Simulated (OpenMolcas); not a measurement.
# Ni⁴⁺ among point charges: CASSCF and CASPT2 levels and susceptibility, part 2 of 2

How does a field of 6 point charges split the states of Ni⁴⁺, and what χT follows?

OpenMolcas 26.06; ANO-RCC-VDZP, DKH2, active space 6 electrons in 5 orbitals (3d), orbitals: per spin and parity. Surroundings: 6 point charges of -2.2 e arranged as an octahedron (Oh), 2.13 Å from the ion.

### Step 7. CASPT2: IPEA 0.25, imaginary shift 0.1 (closed shells correlated: 3s 3p)

Input file a.inp:

```
>>> COPY JOB001 $Project.JobIph
&CASPT2
Multistate=5 1 2 3 4 5
NoMult
Frozen=2 3
IPEA=0.25
Imaginary=0.1
MaxIter=60
WThr=0.0 0.3 0.05
PrWF=0.5
NoMix
>>> COPY JOB002 $Project.JobIph
&CASPT2
Multistate=45 1 2 3 4 5 6 7 8 9 10 11 12 13 14 15 16 17 18 19 20 21 22
23 24 25 26 27 28 29 30 31 32 33 34 35 36 37 38 39 40 41 42 43 44 45
NoMult
Frozen=2 3
IPEA=0.25
Imaginary=0.1
MaxIter=60
WThr=0.0 0.3 0.05
PrWF=0.5
NoMix
>>> COPY JOB003 $Project.JobIph
&CASPT2
Multistate=50 1 2 3 4 5 6 7 8 9 10 11 12 13 14 15 16 17 18 19 20 21 22
23 24 25 26 27 28 29 30 31 32 33 34 35 36 37 38 39 40 41 42 43 44 45 46
47 48 49 50
NoMult
Frozen=2 3
IPEA=0.25
Imaginary=0.1
MaxIter=60
WThr=0.0 0.3 0.05
PrWF=0.5
NoMix
```

Standard output:

```text
Orbital specifications:
      -----------------------

      Symmetry species                           1   2
                                                ag  au
      Frozen orbitals                            2   3
      Inactive orbitals                          1   3
      Active orbitals                            5   0
      Secondary orbitals                         7  13
      Deleted orbitals                           0   0
      Number of basis functions                 15  19
Type of calculation                        SS-CASPT2
      Fock operator                              state-specific
      IPEA shift                                 0.25
      Real shift                                 0.00
      Imaginary shift                            0.10
      The input orbitals will be transformed to quasi-canonical
Reference energy:       -1528.1232557952
      E2 (Non-variational):      -0.2949346753
      Shift correction:          -0.0000517368
      E2 (Variational):          -0.2949864121
      Total energy:           -1528.4182422073
      Residual norm:              0.0000004415
      Reference weight:           0.96504
      Contributions to the CASPT2 correlation energy
      Active & Virtual Only:         -0.0845730125
      One Inactive Excited:          -0.1470021725
      Two Inactive Excited:          -0.0633594903
Reference energy:       -1528.1232557952
      E2 (Non-variational):      -0.2949347986
      Shift correction:          -0.0000517217
      E2 (Variational):          -0.2949865203
      Total energy:           -1528.4182423156
      Residual norm:              0.0000004377
      Reference weight:           0.96504
      Contributions to the CASPT2 correlation energy
      Active & Virtual Only:         -0.0845728454
      One Inactive Excited:          -0.1470024824
      Two Inactive Excited:          -0.0633594708
::    CASPT2 Root  1     Total energy:  -1528.41824221
::    CASPT2 Root  2     Total energy:  -1528.41824232
::    CASPT2 Root  3     Total energy:  -1528.41824337
::    CASPT2 Root  4     Total energy:  -1528.40824629
::    CASPT2 Root  5     Total energy:  -1528.40824271
Orbital specifications:
      -----------------------

      Symmetry species                           1   2
                                                ag  au
      Frozen orbitals                            2   3
      Inactive orbitals                          1   3
      Active orbitals                            5   0
      Secondary orbitals                         7  13
      Deleted orbitals                           0   0
      Number of basis functions                 15  19
Type of calculation                        SS-CASPT2
      Fock operator                              state-specific
      IPEA shift                                 0.25
      Real shift                                 0.00
      Imaginary shift                            0.10
      The input orbitals will be transformed to quasi-canonical
Reference energy:       -1527.9927349607
      E2 (Non-variational):      -0.2986212877
      Shift correction:          -0.0000512042
      E2 (Variational):          -0.2986724919
      Total energy:           -1528.2914074526
      Residual norm:              0.0000001265
      Reference weight:           0.96475
      Contributions to the CASPT2 correlation energy
      Active & Virtual Only:         -0.0837678769
      One Inactive Excited:          -0.1567897690
      Two Inactive Excited:          -0.0580636418
Reference energy:       -1527.9927349607
      E2 (Non-variational):      -0.2986277271
      Shift correction:          -0.0000512005
      E2 (Variational):          -0.2986789276
      Total energy:           -1528.2914138883
      Residual norm:              0.0000001257
      Reference weight:           0.96475
      Contributions to the CASPT2 correlation energy
      Active & Virtual Only:         -0.0837650841
      One Inactive Excited:          -0.1568080123
      Two Inactive Excited:          -0.0580546307
::    CASPT2 Root  1     Total energy:  -1528.29140745
::    CASPT2 Root  2     Total energy:  -1528.29141389
::    CASPT2 Root  3     Total energy:  -1528.29111192
::    CASPT2 Root  4     Total energy:  -1528.28833853
::    CASPT2 Root  5     Total energy:  -1528.28818128
::    CASPT2 Root  6     Total energy:  -1528.28821229
::    CASPT2 Root  7     Total energy:  -1528.28572079
::    CASPT2 Root  8     Total energy:  -1528.28578315
::    CASPT2 Root  9     Total energy:  -1528.28572797
::    CASPT2 Root 10     Total energy:  -1528.28270509
::    CASPT2 Root 11     Total energy:  -1528.28298179
::    CASPT2 Root 12     Total energy:  -1528.29011671
::    CASPT2 Root 13     Total energy:  -1528.29010141
::    CASPT2 Root 14     Total energy:  -1528.29009120
::    CASPT2 Root 15     Total energy:  -1528.27707047
::    CASPT2 Root 16     Total energy:  -1528.27729650
::    CASPT2 Root 17     Total energy:  -1528.27728094
::    CASPT2 Root 18     Total energy:  -1528.27554369
::    CASPT2 Root 19     Total energy:  -1528.27549843
::    CASPT2 Root 20     Total energy:  -1528.27518702
::    CASPT2 Root 21     Total energy:  -1528.27510155
::    CASPT2 Root 22     Total energy:  -1528.26162026
::    CASPT2 Root 23     Total energy:  -1528.26163637
::    CASPT2 Root 24     Total energy:  -1528.26163441
::    CASPT2 Root 25     Total energy:  -1528.25556958
::    CASPT2 Root 26     Total energy:  -1528.25582146
::    CASPT2 Root 27     Total energy:  -1528.25204728
::    CASPT2 Root 28     Total energy:  -1528.25197078
::    CASPT2 Root 29     Total energy:  -1528.25187145
::    CASPT2 Root 30     Total energy:  -1528.25157861
Orbital specifications:
      -----------------------

      Symmetry species                           1   2
                                                ag  au
      Frozen orbitals                            2   3
      Inactive orbitals                          1   3
      Active orbitals                            5   0
      Secondary orbitals                         7  13
      Deleted orbitals                           0   0
      Number of basis functions                 15  19
Type of calculation                        SS-CASPT2
      Fock operator                              state-specific
      IPEA shift                                 0.25
      Real shift                                 0.00
      Imaginary shift                            0.10
      The input orbitals will be transformed to quasi-canonical
Reference energy:       -1527.9317695047
      E2 (Non-variational):      -0.2946616034
      Shift correction:          -0.0000473492
      E2 (Variational):          -0.2947089526
      Total energy:           -1528.2264784573
      Residual norm:              0.0000000639
      Reference weight:           0.96617
      Contributions to the CASPT2 correlation energy
      Active & Virtual Only:         -0.0822357930
      One Inactive Excited:          -0.1547244660
      Two Inactive Excited:          -0.0577013444
Reference energy:       -1527.9282395201
      E2 (Non-variational):      -0.2965371241
      Shift correction:          -0.0000489276
      E2 (Variational):          -0.2965860518
      Total energy:           -1528.2248255719
      Residual norm:              0.0000001074
      Reference weight:           0.96555
      Contributions to the CASPT2 correlation energy
      Active & Virtual Only:         -0.0822248421
      One Inactive Excited:          -0.1583868584
      Two Inactive Excited:          -0.0559254236
::    CASPT2 Root  1     Total energy:  -1528.22647846
::    CASPT2 Root  2     Total energy:  -1528.22482557
::    CASPT2 Root  3     Total energy:  -1528.22608825
::    CASPT2 Root  4     Total energy:  -1528.22610550
::    CASPT2 Root  5     Total energy:  -1528.22333839
::    CASPT2 Root  6     Total energy:  -1528.22329167
::    CASPT2 Root  7     Total energy:  -1528.22338351
::    CASPT2 Root  8     Total energy:  -1528.21776120
::    CASPT2 Root  9     Total energy:  -1528.21833903
::    CASPT2 Root 10     Total energy:  -1528.21807862
::    CASPT2 Root 11     Total energy:  -1528.21598502
::    CASPT2 Root 12     Total energy:  -1528.21599434
::    CASPT2 Root 13     Total energy:  -1528.21560874
::    CASPT2 Root 14     Total energy:  -1528.22098174
::    CASPT2 Root 15     Total energy:  -1528.21782472
::    CASPT2 Root 16     Total energy:  -1528.21840813
::    CASPT2 Root 17     Total energy:  -1528.21803706
::    CASPT2 Root 18     Total energy:  -1528.21552161
::    CASPT2 Root 19     Total energy:  -1528.21545033
::    CASPT2 Root 20     Total energy:  -1528.20816986
::    CASPT2 Root 21     Total energy:  -1528.20818342
::    CASPT2 Root 22     Total energy:  -1528.20810605
::    CASPT2 Root 23     Total energy:  -1528.19169766
::    CASPT2 Root 24     Total energy:  -1528.19070007
::    CASPT2 Root 25     Total energy:  -1528.19067579
::    CASPT2 Root 26     Total energy:  -1528.19064874
::    CASPT2 Root 27     Total energy:  -1528.18091571
::    CASPT2 Root 28     Total energy:  -1528.18091603
::    CASPT2 Root 29     Total energy:  -1528.14219826
::    CASPT2 Root 30     Total energy:  -1528.13955673
```

This run: 6.4 s of run time, 1 thread of Arm Neoverse V1, shared host.

SS-CASPT2: lowest energy less the reference's lowest, -0.2950 hartree; reference weights 0.956 to 0.966.

States without spin-orbit coupling:

```
state  degeneracy  E (cm-1)  free-ion L (%)
  5T2           3         0         D (100)
   5E           2      2194         D (100)
  3T1           3     27858          H (94)
  3T1           3     28123          P (75)
  3T2           3     28531          H (97)
  3T1           3     29080          H (89)
   3E           2     29717          H (99)
  3T2           3     30952          F (92)
  3T1           3     31348          F (71)
  3A2           1     31416         F (100)
  3T2           3     34372          G (95)
   3E           2     35675          G (99)
  3T1           3     36494          G (92)
  3A1           1     36579         G (100)
  1A1           1     42087          I (76)
  1T1           3     42264          I (87)
  1T2           3     42777          I (99)
  1A1           1     43294          G (73)
  3T2           3     43708         D (100)
   1E           2     43902          I (78)
  1T1           3     43928          G (87)
  1A2           1     44001         I (100)
  1T2           3     44417          I (96)
   1E           2     44500          G (79)
```

With spin-orbit coupling:

```tsv
E (cm-1)	Degeneracy	Label	2S+1
0	3	T2	5
270	2	E	5
340	3	T1	5
620	1	A1	5
950	3	T1	5
1110	3	T2	5
2940	1	A2	5
3040	3	T2	5
3130	2	E	5
3250	3	T1	5
3360	1	A1	5
27740	3	T2	3
27740	2	E	3
28290	2	E	3
28350	3	T2	3
28630	1	A1	3
28650	3	T1	3
28840	1	A2	3
29050	3	T2	3
29210	3	T1	3
29460	2	E	3
29470	1	A1	3
29530	3	T1	3
29680	2	E	3
```

Powder χT (cm³ K/mol): 3.49 at 2 K, 3.52 at 5 K, 3.56 at 10 K, 3.64 at 20 K, 3.90 at 50 K, 4.28 at 100 K, 4.55 at 150 K, 4.70 at 200 K, 4.79 at 250 K, 4.83 at 300 K.

### Step 8. The methods side by side

A. CASSCF
B. SS-CASPT2, IPEA 0.25, imaginary shift 0.1 (closed shells correlated: 3s 3p)

```
method  ground state  first state of that spin (cm-1)  first gap with spin-orbit (cm-1)  χT at 300 K
     A           5T2                          5E 1913                             256.5         4.91
     B           5T2                          5E 2194                             272.4         4.83
```

### Step 9. Outcome

What follows sums up all 2 parts.

```
                                            quantity                                                                        value
                                              method  SS-CASPT2, IPEA 0.25, imaginary shift 0.1 (closed shells correlated: 3s 3p)
                              spin-free ground state                                              5T2, 3-fold in its orbital part
first state of the same spin within the active space                                                              5E at 2190 cm⁻¹
                                        lowest level                                                                    3-fold T2
                                          next level                                                                   272.4 cm⁻¹
                                         χT at 300 K                                                               4.83 cm³ K/mol
                           effective moment at 300 K                                                                      6.22 μB
```

Cost by method:

```csv
method,time of its own steps,time with the reference
A. CASSCF,25 s,25 s
"B. SS-CASPT2, IPEA 0.25, imaginary shift 0.1, +3s 3p",6.4 s,31 s
```

Times are of one thread on a shared host.

The spin-free ground state (5T2) comes to 100 % from free-ion D terms and keeps the highest spin of the shell. χT at 300 K is 4.83, against 3.01 cm³ K/mol for the spin alone, so orbital moment adds to it. An active space of the d shell alone favours high spin; real ions in strong fields can be low spin. CASPT2 does not keep the components of a term degenerate, and the means are used. The field of point charges can differ much from that of real complexes. With metal d orbitals alone active, the gaps between spin states are rough; where two lie within a few thousand cm-1, their order is open. Point charges carry no covalency, so the field is a model and not that of real ligands.
